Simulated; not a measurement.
**InSb: two normal modes frozen in**

A grid of calculations on InSb (Pmm2, No. 25; 2 atoms in the cell), to see where the energy is lowest and how it rises around there.

Method: DFT LDA, scalar-relativistic, plane waves, PAW.

## (1) The system as given

Symmetry: Pmm2, No. 25, orthorhombic system. The conventional cell has a = 3.041 Å, b = 6.147 Å, c = 3.139 Å, α = 90.00°, β = 90.00°, γ = 90.00°. Around In (site symmetry mm2) lie 4 In at 3.04 to 3.14 Å and 2 Sb at 3.18 Å. Sb (site symmetry mm2) is surrounded by 4 Sb at 3.04 to 3.14 Å and 2 In at 3.18 Å.

Coordinates:

```
CELL_PARAMETERS angstrom
3.04146 0.00000 0.00000
0.00000 6.14685 0.00000
0.00000 0.00000 3.13942
ATOMIC_POSITIONS crystal
In 0.00000 0.00000 0.99752
Sb 0.00000 0.50000 0.25248
```

Source of the structure: the Materials Project (structure only).

## (2) Probe: one point at the start

input.yaml reads:

```yaml
crystal:
  lattice:
    - [3.041463, 0.0, 0.0]
    - [0.0, 6.14685, 0.0]
    - [0.0, 0.0, 3.139417]
  atoms:
    - { symbol: In, position: [0.0, 0.0, 0.997523] }
    - { symbol: Sb, position: [0.0, 0.5, 0.252477] }
basis:
  ecutwfc: 420
kpoints:
  mp_grid: { grid: [6, 4, 6] }
hamiltonian:
  xc: lda
  pseudopotentials: { kind: paw, paw: { folder: soft_1 } }
scf:
  occupations: { method: gaussian, width: 0.1 }
output:
  forces: true
  stress: true
  eigenvalues: true
```

On the command line:

```
$ dft run input.yaml --threads 2 --pin off --max-ram 4096MiB --backend cpu --events-out ev --progress --plain --runs-dir out
```

Output, cut to the lines that bear on the results:

```text
Warning: <dir> the record states the generating functional pbe (its physics header spells it `PBE`), which answers neither for hamiltonian.xc's functional nor for the lda family's — results may be inconsistent (PPs are generated against a specific XC)
[...]
Warning: RAYON_NUM_THREADS=2 ignored (pool sized by the plan → 2); use --threads N
[...]
Pseudopotentials: kind: paw
Pseudopotential: In, paw, valence charge 13, recommended cutoff 420 eV (normal), <dir>
Pseudopotential: Sb, paw, valence charge 15, recommended cutoff 420 eV (normal), <dir>
Functional definition: SPW92
[...]
Crystal: 2 atoms, lattice volume = 58.693 Å³
Basis set: ecut = 420 eV, 1161 PW (Γ)
Bands: 18, of which v1, the nominal top of the filled ones, is band 14 counted from 1 (13 counted from 0)
Symmetry: 4 space group operations
[...]
SCF iter   8: F=-11793.017454 eV  HF=-11793.017454 eV  |F-HF|=2.66e-8  |Δ(HF+E_count)|=   2.17e-7  Δρ=7.66e-6  dr2=5.26e-8  ethr=3.57e-10  ⟨swp⟩=6.0  Hψ=4529  notcnv=0
[...]
SCF converged after 8 iterations
Free energy (F): -11793.017454 eV
[...]
E sigma→0 (E₀):  -11793.014633 eV
Entropy (-TS):   -0.005643 eV (-2.821 meV/atom)
Fermi energy:    9.240980 eV
[...]
--- Forces (eV/Å), atoms counted from 1 ---
  atom   1  In     0.00000000    -0.00000000     0.06718409
  atom   2  Sb    -0.00000000     0.00000000    -0.06718779
[...]
--- Stress (GPa, compression-positive) ---
       -2.264523       0.000000       0.000000
        0.000000      -3.134442      -0.000000
        0.000000      -0.000000      -5.211693
  P = ⅓ Tr σ = -3.5369 GPa (-35.369 kbar)
--- Band table (eV; the first three rows and the last of 48) ---
  k-point 0: bands = ["-19.7748", "-19.6215", "-19.5861", "-19.5693", "-19.5441", "-5.6767", "-5.4491", "-5.1371", "-5.0877", "-5.0190", "-2.3737", "2.3221", "4.7405", "12.9307", "13.7332", "14.3778", "15.9002", "17.7952"]
[...]
```

It took 4.9 s on 2 threads of Arm Neoverse N1, shared host; peak memory 0.35 GiB.

From the probe: pressure -3.5 GPa, largest force 0.07 eV/Å, gap on this mesh none (metal). By this gap the next run takes a mesh of 14×8×14.

## (3) The relaxation

input.yaml: that of step 2 with these lines changed.

```diff
@@ -11,3 +11,3 @@
 kpoints:
-  mp_grid: { grid: [6, 4, 6] }
+  mp_grid: { grid: [14, 8, 14] }
 hamiltonian:
@@ -21 +21,10 @@
   eigenvalues: true
+  write_density: true
+  write_potential: true
+  elf: true
+  volumetric_format: npy
+relax:
+  adjacent_minimum: "off"
+  f_tol: 0.005
+  max_steps: 80
+  cell: { stress_tol: 0.05 }
```

On the command line:

```
$ dft run input.yaml --threads 2 --pin off --max-ram 4096MiB --backend cpu --events-out ev --progress --plain --runs-dir out
```

Output:

```text
Warning: <dir> the record states the generating functional pbe (its physics header spells it `PBE`), which answers neither for hamiltonian.xc's functional nor for the lda family's — results may be inconsistent (PPs are generated against a specific XC)
Warning: <dir> the record states the generating functional pbe (its physics header spells it `PBE`), which answers neither for hamiltonian.xc's functional nor for the lda family's — results may be inconsistent (PPs are generated against a specific XC)
Warning: RAYON_NUM_THREADS=2 ignored (pool sized by the plan → 2); use --threads N
Engine: dft, aarch64-unknown-linux-gnu
[... 4 set-up lines as earlier in the session ...]
  exchange = slater_x
  correlation = pw_c
Crystal: 2 atoms, lattice volume = 58.693 Å³
Basis set: ecut = 420 eV, 1161 PW (Γ)
Bands: 18, of which v1, the nominal top of the filled ones, is band 14 counted from 1 (13 counted from 0)
[... 1 set-up line as earlier in the session ...]
Space group: Pmm2 (ITA 25), of the structure as read, at distance tolerance 3.9e-5 Å
k-points: 320 of 1568 (time reversal used)
Non-local potential: In, projectors of the file, l = 0: 2, l = 1: 2, l = 2: 2, l = 3: 1
Non-local potential: Sb, projectors of the file, l = 0: 2, l = 1: 2, l = 2: 2, l = 3: 1
PAW form: soft (Blöchl's): semilocal exchange-correlation on the pseudo side does not see the compensation charge
PAW frozen core: In, regenerated for the run's functional, and the local potential with it (the file was generated under x = pbe(κ = 0.804, μ = 0.2195149727645171), c = pbe(β = 0.06672455060314922))
PAW frozen core: Sb, regenerated for the run's functional, and the local potential with it (the file was generated under x = pbe(κ = 0.804, μ = 0.2195149727645171), c = pbe(β = 0.06672455060314922))
PAW one-centre angular grid: In, 590 points (default); XC on 64 Gauss nodes
PAW one-centre angular grid: Sb, 590 points (default); XC on 64 Gauss nodes
Initial density: superposition of atomic densities (chi_scale 0.1, normalization cell, long waves kept (reshape's long-wave potential 0.05 eV rms))
Initial wavefunctions: pseudopotential atomic-orbital guess
Functional: x = slater, c = lda
SCF iter   1: F=—  HF=-11793.242912 eV  |F-HF|=—  |Δ(HF+E_count)|=         —  Δρ=2.21e-2  dr2=1.50e0  ethr=3.10e-3  ⟨swp⟩=5.9  Hψ=29951  notcnv=0
preconditioner: auto → Kerker (q_TF=auto, 2.412 Å⁻¹)  [metal: Δε(μ)=0.011 eV  Ē_g=13.967 eV  σ=0.100 eV  W_gap=0.06  n_scr=16 (ndim 8)  ℏωp=20.6 eV  f_vac=0.000  D(μ)=1.13/eV (n_scr^D=2)]
SCF iter   2: F=—  HF=-11793.041670 eV  |F-HF|=—  |Δ(HF+E_count)|=   2.01e-1  Δρ=1.29e-2  dr2=5.68e-1  ethr=3.10e-3  ⟨swp⟩=2.0  Hψ=9227  notcnv=0  defer=14
SCF iter   3: F=—  HF=-11792.928468 eV  |F-HF|=—  |Δ(HF+E_count)|=   1.13e-1  Δρ=2.55e-3  dr2=1.43e-2  ethr=2.03e-3  ⟨swp⟩=2.2  Hψ=7362  notcnv=0  defer=36
SCF iter   4: F=—  HF=-11792.927517 eV  |F-HF|=—  |Δ(HF+E_count)|=   9.51e-4  Δρ=1.28e-3  dr2=1.46e-3  ethr=5.12e-5  ⟨swp⟩=1.8  Hψ=8894  notcnv=0  defer=39
SCF iter   5: F=—  HF=-11792.927330 eV  |F-HF|=—  |Δ(HF+E_count)|=   1.87e-4  Δρ=2.93e-4  dr2=1.75e-4  ethr=5.23e-6  ⟨swp⟩=2.2  Hψ=7352  notcnv=0  defer=39
SCF iter   6: F=—  HF=-11792.927308 eV  |F-HF|=—  |Δ(HF+E_count)|=   2.19e-5  Δρ=7.06e-5  dr2=3.59e-6  ethr=6.24e-7  ⟨swp⟩=2.0  Hψ=7305  notcnv=0  defer=39
SCF iter   7: F=—  HF=-11792.927311 eV  |F-HF|=—  |Δ(HF+E_count)|=   2.43e-6  Δρ=2.08e-5  dr2=3.63e-7  ethr=1.28e-8  ⟨swp⟩=2.1  Hψ=9909  notcnv=0  defer=39
SCF iter   8: F=-11792.927311 eV  HF=-11792.927311 eV  |F-HF|=3.42e-9  |Δ(HF+E_count)|=   2.64e-8  Δρ=5.29e-6  dr2=2.09e-8  ethr=3.57e-10  ⟨swp⟩=11.5  Hψ=43816  notcnv=0
SCF 1 converged in 8 iterations: F = -11792.927311 eV  dr2 = 2.09e-8
relax step   1: F+E_penalty+E_count = -11792.92731085 eV  Δ(F+E_penalty+E_count) = +0.000e0 eV  max|allowed force component| = 5.211e-2 eV/Å  Δτ_max = 0.0000 Å  P = -3.757 GPa  Ω = 58.693 Å³  (8 SCF iters, dr2 threshold 1.00e-7 eV, accepted)
Crystal: 2 atoms, lattice volume = 52.767 Å³
Basis set: ecut = 420 eV, 997 PW (Γ)
Initial density: handed on by an earlier stage of this run
Initial wavefunctions: those handed on with the density
iter 1 solved again at ethr=1.08e-4 eV; its pass at ethr=3.10e-3 eV (dr2=3.04e-2 eV) is discarded
SCF iter   1: F=—  HF=-11792.989697 eV  |F-HF|=—  |Δ(HF+E_count)|=         —  Δρ=3.60e-3  dr2=3.09e-2  ethr=1.08e-4  ⟨swp⟩=1.5  Hψ=36251  notcnv=0
preconditioner: auto → Kerker (q_TF=auto, 2.455 Å⁻¹)  [metal: Δε(μ)=0.010 eV  Ē_g=14.199 eV  σ=0.100 eV  W_gap=0.06  n_scr=16 (ndim 8)  ℏωp=21.7 eV  f_vac=0.000  D(μ)=1.31/eV (n_scr^D=4)]
SCF iter   2: F=—  HF=-11792.986346 eV  |F-HF|=—  |Δ(HF+E_count)|=   3.35e-3  Δρ=2.31e-3  dr2=1.29e-2  ethr=1.08e-4  ⟨swp⟩=1.0  Hψ=5760  notcnv=0
SCF iter   3: F=—  HF=-11792.984088 eV  |F-HF|=—  |Δ(HF+E_count)|=   2.26e-3  Δρ=4.68e-4  dr2=2.10e-4  ethr=4.60e-5  ⟨swp⟩=1.7  Hψ=6090  notcnv=0
SCF iter   4: F=—  HF=-11792.984075 eV  |F-HF|=—  |Δ(HF+E_count)|=   1.26e-5  Δρ=2.22e-4  dr2=3.89e-5  ethr=7.48e-7  ⟨swp⟩=2.3  Hψ=8822  notcnv=0
SCF iter   5: F=—  HF=-11792.984069 eV  |F-HF|=—  |Δ(HF+E_count)|=   6.26e-6  Δρ=3.63e-5  dr2=1.62e-6  ethr=1.39e-7  ⟨swp⟩=2.0  Hψ=7166  notcnv=0
SCF iter   6: F=-11792.984069 eV  HF=-11792.984069 eV  |F-HF|=1.94e-8  |Δ(HF+E_count)|=   4.56e-8  Δρ=8.41e-6  dr2=4.90e-8  ethr=7.14e-10  ⟨swp⟩=11.6  Hψ=48109  notcnv=0
SCF 2 converged in 6 iterations: F = -11792.984069 eV  dr2 = 4.90e-8
  Residual-converged pass: ⟨swp⟩=1.1  Hψ=7056  notcnv=0  max |occ|·‖R‖ = 7.1e-9 eV (tolerance 1.0e-8 eV)  dr2=4.90e-8  dr2_onsite=5.15e-9  max |Δocc| = 2.4e-9
relax step   2: F+E_penalty+E_count = -11792.98406866 eV  Δ(F+E_penalty+E_count) = -5.676e-2 eV  max|allowed force component| = 1.128e-2 eV/Å  Δτ_max = 0.0094 Å  P = +1.322 GPa  Ω = 52.767 Å³  energy of the carried Pulay correction = +6.985e-4 eV  (6 SCF iters, dr2 threshold 2.00e-7 eV, accepted)
Crystal: 2 atoms, lattice volume = 54.157 Å³
Basis set: ecut = 420 eV, 1021 PW (Γ)
iter 1 solved again at ethr=8.88e-6 eV; its pass at ethr=3.10e-3 eV (dr2=2.49e-3 eV) is discarded
SCF iter   1: F=—  HF=-11792.990227 eV  |F-HF|=—  |Δ(HF+E_count)|=         —  Δρ=1.09e-3  dr2=2.55e-3  ethr=8.88e-6  ⟨swp⟩=2.0  Hψ=37831  notcnv=0
preconditioner: auto → Kerker (q_TF=auto, 2.444 Å⁻¹)  [metal: Δε(μ)=0.009 eV  Ē_g=14.054 eV  σ=0.100 eV  W_gap=0.05  n_scr=16 (ndim 8)  ℏωp=21.4 eV  f_vac=0.000  D(μ)=1.31/eV (n_scr^D=4)]
SCF iter   2: F=—  HF=-11792.989934 eV  |F-HF|=—  |Δ(HF+E_count)|=   2.93e-4  Δρ=6.88e-4  dr2=1.06e-3  ethr=8.88e-6  ⟨swp⟩=1.0  Hψ=5760  notcnv=0
SCF iter   3: F=—  HF=-11792.989740 eV  |F-HF|=—  |Δ(HF+E_count)|=   1.94e-4  Δρ=1.37e-4  dr2=1.76e-5  ethr=3.78e-6  ⟨swp⟩=1.8  Hψ=6127  notcnv=0
SCF iter   4: F=—  HF=-11792.989740 eV  |F-HF|=—  |Δ(HF+E_count)|=   8.25e-8  Δρ=5.94e-5  dr2=2.99e-6  ethr=6.27e-8  ⟨swp⟩=2.4  Hψ=9279  notcnv=0
SCF iter   5: F=-11792.989739 eV  HF=-11792.989739 eV  |F-HF|=1.04e-7  |Δ(HF+E_count)|=   5.52e-7  Δρ=1.51e-5  dr2=1.97e-7  ethr=7.14e-10  ⟨swp⟩=8.9  Hψ=45279  notcnv=0
SCF 3 converged in 5 iterations: F = -11792.989739 eV  dr2 = 1.97e-7
relax step   3: F+E_penalty+E_count = -11792.98973899 eV  Δ(F+E_penalty+E_count) = -5.670e-3 eV  max|allowed force component| = 1.626e-2 eV/Å  Δτ_max = 0.0141 Å  P = -0.184 GPa  Ω = 54.157 Å³  energy of the carried Pulay correction = +5.281e-4 eV  (5 SCF iters, dr2 threshold 2.00e-7 eV, accepted)
[... from here on, the SCF cycles and remarks between the steps are left out ...]
relax step   4: F+E_penalty+E_count = -11792.99029691 eV  Δ(F+E_penalty+E_count) = -5.579e-4 eV  max|allowed force component| = 1.284e-2 eV/Å  Δτ_max = 0.0147 Å  P = -0.047 GPa  Ω = 54.051 Å³  energy of the carried Pulay correction = +5.409e-4 eV  (4 SCF iters, dr2 threshold 2.00e-7 eV, accepted)
relax step   5: F+E_penalty+E_count = -11792.99197750 eV  Δ(F+E_penalty+E_count) = -1.681e-3 eV  max|allowed force component| = 4.911e-3 eV/Å  Δτ_max = 0.0833 Å  P = +0.237 GPa  Ω = 53.974 Å³  energy of the carried Pulay correction = +5.503e-4 eV  (6 SCF iters, dr2 threshold 5.12e-8 eV, accepted)
relax step   6: F+E_penalty+E_count = -11792.99724344 eV  Δ(F+E_penalty+E_count) = -5.266e-3 eV  max|allowed force component| = 5.238e-3 eV/Å  Δτ_max = 0.1944 Å  P = +0.312 GPa  Ω = 54.247 Å³  energy of the carried Pulay correction = +5.172e-4 eV  (6 SCF iters, dr2 threshold 2.00e-7 eV, accepted)
relax step   7: F+E_penalty+E_count = -11792.99731409 eV  Δ(F+E_penalty+E_count) = -7.065e-5 eV  max|allowed force component| = 1.655e-2 eV/Å  Δτ_max = 0.1952 Å  P = -0.050 GPa  Ω = 54.607 Å³  energy of the carried Pulay correction = +4.738e-4 eV  (6 SCF iters, dr2 threshold 2.00e-7 eV, accepted)
relax step   8: F+E_penalty+E_count = -11792.99898868 eV  Δ(F+E_penalty+E_count) = -1.675e-3 eV  max|allowed force component| = 1.586e-3 eV/Å  Δτ_max = 0.1270 Å  P = +0.101 GPa  Ω = 54.489 Å³  energy of the carried Pulay correction = +4.880e-4 eV  (6 SCF iters, dr2 threshold 2.00e-7 eV, accepted)
relax step   9: F+E_penalty+E_count = -11792.99917287 eV  Δ(F+E_penalty+E_count) = -1.842e-4 eV  max|allowed force component| = 3.355e-4 eV/Å  Δτ_max = 0.0192 Å  P = +0.050 GPa  Ω = 54.544 Å³  energy of the carried Pulay correction = +4.813e-4 eV  (4 SCF iters, dr2 threshold 2.00e-7 eV, accepted)
relax step  10: F+E_penalty+E_count = -11792.99921018 eV  Δ(F+E_penalty+E_count) = -3.731e-5 eV  max|allowed force component| = 1.053e-3 eV/Å  Δτ_max = 0.0059 Å  P = +0.022 GPa  Ω = 54.574 Å³  energy of the carried Pulay correction = +4.777e-4 eV  (4 SCF iters, dr2 threshold 6.17e-8 eV, accepted)
Initial wavefunctions: pseudopotential atomic-orbital guess (no wavefunctions were taken with the density)
iter 1 solved again at ethr=3.78e-7 eV; its pass at ethr=3.10e-3 eV (dr2=1.06e-4 eV) is discarded
SCF iter   1: F=—  HF=-11792.998786 eV  |F-HF|=—  |Δ(HF+E_count)|=         —  Δρ=6.06e-5  dr2=3.63e-7  ethr=3.78e-7  ⟨swp⟩=3.0  Hψ=46389  notcnv=0
preconditioner: auto → Kerker (q_TF=auto, 2.441 Å⁻¹)  [metal: Δε(μ)=0.017 eV  Ē_g=14.110 eV  σ=0.100 eV  W_gap=0.09  n_scr=16 (ndim 8)  ℏωp=21.3 eV  f_vac=0.000  D(μ)=1.05/eV (n_scr^D=2)]
SCF iter   2: F=—  HF=-11792.998787 eV  |F-HF|=—  |Δ(HF+E_count)|=   1.07e-6  Δρ=3.09e-5  dr2=1.01e-7  ethr=1.30e-9  ⟨swp⟩=2.2  Hψ=10035  notcnv=0
SCF iter   3: F=—  HF=-11792.998787 eV  |F-HF|=—  |Δ(HF+E_count)|=   6.59e-9  Δρ=6.62e-6  dr2=1.14e-8  ethr=3.60e-10  ⟨swp⟩=3.0  Hψ=10208  notcnv=0
SCF iter   4: F=—  HF=-11792.998787 eV  |F-HF|=—  |Δ(HF+E_count)|=   3.65e-9  Δρ=6.36e-7  dr2=3.43e-10  ethr=4.08e-11  ⟨swp⟩=2.7  Hψ=8692  notcnv=0
SCF iter   5: F=—  HF=-11792.998787 eV  |F-HF|=—  |Δ(HF+E_count)|=  9.09e-11  Δρ=2.51e-7  dr2=4.11e-11  ethr=1.22e-12  ⟨swp⟩=2.1  Hψ=10140  notcnv=0
SCF iter   6: F=-11792.998787 eV  HF=-11792.998787 eV  |F-HF|=3.64e-12  |Δ(HF+E_count)|=  1.82e-11  Δρ=7.09e-8  dr2=3.42e-12  ethr=1.00e-12  ⟨swp⟩=6.0  Hψ=26072  notcnv=0
SCF 11 converged in 6 iterations: F = -11792.998787 eV  dr2 = 3.42e-12
relax step  11: F+E_penalty+E_count = -11792.99878749 eV  Δ(F+E_penalty+E_count) = +4.227e-4 eV  max|allowed force component| = 1.051e-3 eV/Å  Δτ_max = 0.0000 Å  P = +0.018 GPa  Ω = 54.574 Å³  stress off target by 4.08e-2 GPa  SCF on the basis re-selected at this cell (its energy is not comparable with the rows above)  (6 SCF iters)
basis re-selected at this cell: Δ(F+E_penalty+E_count) = +4.227e-4 eV, ΔP = -0.004 GPa vs the last step (what re-selecting the basis moved, of the pressure what is left beyond the Pulay correction that the steps carried, after the strain that the cell walked since its last selection, with what the two solves' SCF thresholds leave and, on support functions, any second-order correction that the steps lacked; it is no measure of the basis error at this ecutwfc). This SCF's stress stands 4.08e-2 GPa from its target on what of the cell is left free (relax.cell.stress_tol is 5.00e-2 GPa) and its largest allowed force component is 1.05e-3 eV/Å (relax.f_tol is 5.00e-3 eV/Å): within both
SCF converged after 6 iterations
Free energy (F): -11792.998787 eV
Harris-Foulkes:  -11792.998787 eV  (|F-HF|=3.64e-12)
Internal energy: -11792.993536 eV  (E = F + TS)
E sigma→0 (E₀):  -11792.996162 eV
Entropy (-TS):   -0.005251 eV (-2.626 meV/atom)
Fermi energy:    10.191062 eV
--- Per-component energies (eV) ---
  E_band       = -186.222882
  E_kinetic    = 383.439622
  E_local      = -2591.244498  (includes V_loc(G=0)·N_el)
  E_nonlocal   = 723.575680
  E_hartree    = 1058.067371
  E_xc         = -242.093221
  E_vxc        = -183.592233  (∫ρ·V_xc dr)
  E_paw        = -8462.045039  (= ΣΔE_a)
  E_vpaw       = -634.536427  (= ΣTr[D̂ρ^β])
  E_aug_tail   = 0.000186  (compensation charges beyond the density's cutoff)
  E_ewald      = -2663.536982
  E_core_change = 0.843345  (= ΣΔE_core)
  E_smearing   = -0.005251  (= −TS)
  E_closure    = 0.000000  (closes the sum)
  Σ components = -11792.998787   (vs F -11792.998787, Δ=0.00e0)
--- Forces (eV/Å), atoms counted from 1 ---
  atom   1  In     0.00000000     0.00000000    -0.00105125
  atom   2  Sb    -0.00000000    -0.00000000     0.00105096
  max |Σ_I F_I| component: 2.82e-7 eV/Å
--- Stress (GPa, compression-positive) ---
        0.032290       0.000000      -0.000000
        0.000000       0.040765      -0.000000
       -0.000000      -0.000000      -0.019093
  P = ⅓ Tr σ = 0.0180 GPa (0.180 kbar)
--- Band table (eV; the first three rows and the last of 320) ---
  k-point 0: bands = ["-18.8788", "-18.7301", "-18.6320", "-18.6288", "-18.6286", "-4.7930", "-4.5671", "-4.1113", "-4.1100", "-3.9966", "-1.8554", "3.1123", "5.2596", "14.5958", "14.6300", "15.7162", "18.5532", "19.1793"]
  k-point 1: bands = ["-18.8712", "-18.7267", "-18.6351", "-18.6321", "-18.6285", "-4.7726", "-4.5537", "-4.1264", "-4.1088", "-4.0076", "-1.7732", "3.1950", "5.3443", "13.5910", "14.7143", "15.8064", "18.3540", "18.9447"]
  k-point 2: bands = ["-18.8514", "-18.7154", "-18.6436", "-18.6419", "-18.6277", "-4.7239", "-4.5078", "-4.1683", "-4.1053", "-4.0382", "-1.5273", "3.4455", "5.5928", "11.7546", "14.9612", "16.0644", "16.4822", "19.1002"]
  k-point 319: bands = ["-18.7714", "-18.6920", "-18.6909", "-18.6065", "-18.5438", "-4.5528", "-4.3587", "-4.3572", "-4.1399", "-3.7721", "4.1535", "7.3681", "7.3849", "8.6116", "10.3922", "10.4031", "13.2269", "14.9243"]
--- Relaxed structure (10 steps of the walk, 10 accepted, 1 SCFs on fresh bases) ---
  F+E_penalty+E_count = -11792.99878749 eV   max|allowed force component| = 1.051e-3 eV/Å   (the final SCF, on the basis selected at the relaxed cell)
  cell:  # Å, volume = 54.5743 Å³
    - [3.006607004189712, 5.13061876089233e-18, -5.433757334547063e-32]
    - [1.036907038829373e-17, 6.030502011953955, 2.802546811440192e-32]
    - [-5.6087580713465e-32, 1.4313612831175534e-32, 3.0099435315856438]
  atoms:
    - { symbol: In, position: [-1.1714659678964988e-33, -2.5907632734899926e-33, 1.127855386768365] }
    - { symbol: Sb, position: [1.3156154487918028e-33, 0.5, 0.12214461323163528] }
```

Wall time 6.8 min (2 threads of Arm Neoverse N1, shared host); peak memory 0.63 GiB.

Step by step:

| step | E - E(step 1) (eV/cell) | largest force component (eV/Å) | pressure (GPa) | volume (Å³) |
| --- | --- | --- | --- | --- |
| 1 | 0.0000 | 0.0521 | -3.76 | 58.69 |
| 2 | -0.0568 | 0.0113 | 1.32 | 52.77 |
| 3 | -0.0624 | 0.0163 | -0.18 | 54.16 |
| 4 | -0.0630 | 0.0128 | -0.05 | 54.05 |
| 5 | -0.0647 | 0.0049 | 0.24 | 53.97 |
| 6 | -0.0699 | 0.0052 | 0.31 | 54.25 |
| 7 | -0.0700 | 0.0165 | -0.05 | 54.61 |
| 8 | -0.0717 | 0.0016 | 0.10 | 54.49 |
| 9 | -0.0719 | 0.0003 | 0.05 | 54.54 |
| 10 | -0.0719 | 0.0011 | 0.02 | 54.57 |
| 11 | -0.0715 | 0.0011 | 0.02 | 54.57 |

Step 1 is the start. Step 11 repeats the geometry before it on a plane-wave basis chosen anew for that cell, so its energy need not be comparable with the rows above.

|  | before | after | change |
| --- | --- | --- | --- |
| a (Å) | 3.041 | 3.007 | -1.1 % |
| b (Å) | 6.147 | 6.031 | -1.9 % |
| c (Å) | 3.139 | 3.010 | -4.1 % |
| volume (Å³/atom) | 29.35 | 27.29 | -7.0 % |
| shortest distance (Å) | 3.041 | 3.007 | -1.1 % |
| space group (0.01 Å) | Pmm2 | Pmm2 | same |

The run keeps the 4 symmetry operations of the start, so it could not have lowered the symmetry.

Density in a lattice plane of the grid's cell (edges 6.03 and 3.01 Å, at 0.000 of the third edge), which holds In and Sb.

Ten even steps from '0' (0.07 e/Å³) to '9' (14.43 e/Å³):
```
110000000001110000000001
000000000000000000000000
000000000000000000000000
000000000000000000000000
000000000000000000000000
000000000000000000000000
321000000012321000000012
652100000136863100000125
753100000137973100000135
432000000024642000000023
```
Columns run along the first of these edges and rows up along the second, over one cell in 24 and 10 even steps from the bottom left corner. Atoms in the plane (fractional): In at (1.00, 0.13), Sb at (0.50, 0.12).

ELF in the same plane.

Values, 6 rows by 12 columns:
```
0.27 0.27 0.26 0.31 0.48 0.43 0.38 0.43 0.48 0.31 0.26 0.27
0.34 0.32 0.21 0.13 0.28 0.47 0.52 0.47 0.28 0.13 0.21 0.32
0.27 0.27 0.25 0.19 0.39 0.48 0.47 0.48 0.39 0.19 0.25 0.27
0.15 0.25 0.25 0.40 0.50 0.35 0.22 0.35 0.50 0.40 0.25 0.25
0.01 0.09 0.27 0.48 0.47 0.13 0.06 0.13 0.47 0.48 0.27 0.09
0.02 0.16 0.26 0.46 0.49 0.20 0.05 0.20 0.49 0.46 0.26 0.16
```
Columns run along the first of these edges and rows up along the second, over one cell in 12 and 6 even steps from the bottom left corner. Atoms in the plane (fractional): In at (1.00, 0.13), Sb at (0.50, 0.12).

Both are smooth fields of the valence electrons: close to the nuclei they are not physical.

The highest ELF values outside the cores: 0.57 on the Sb–In line, 1.3 Å from Sb; 0.52 on the Sb–Sb line, 1.5 Å from Sb.

[end of part 1 of 3]
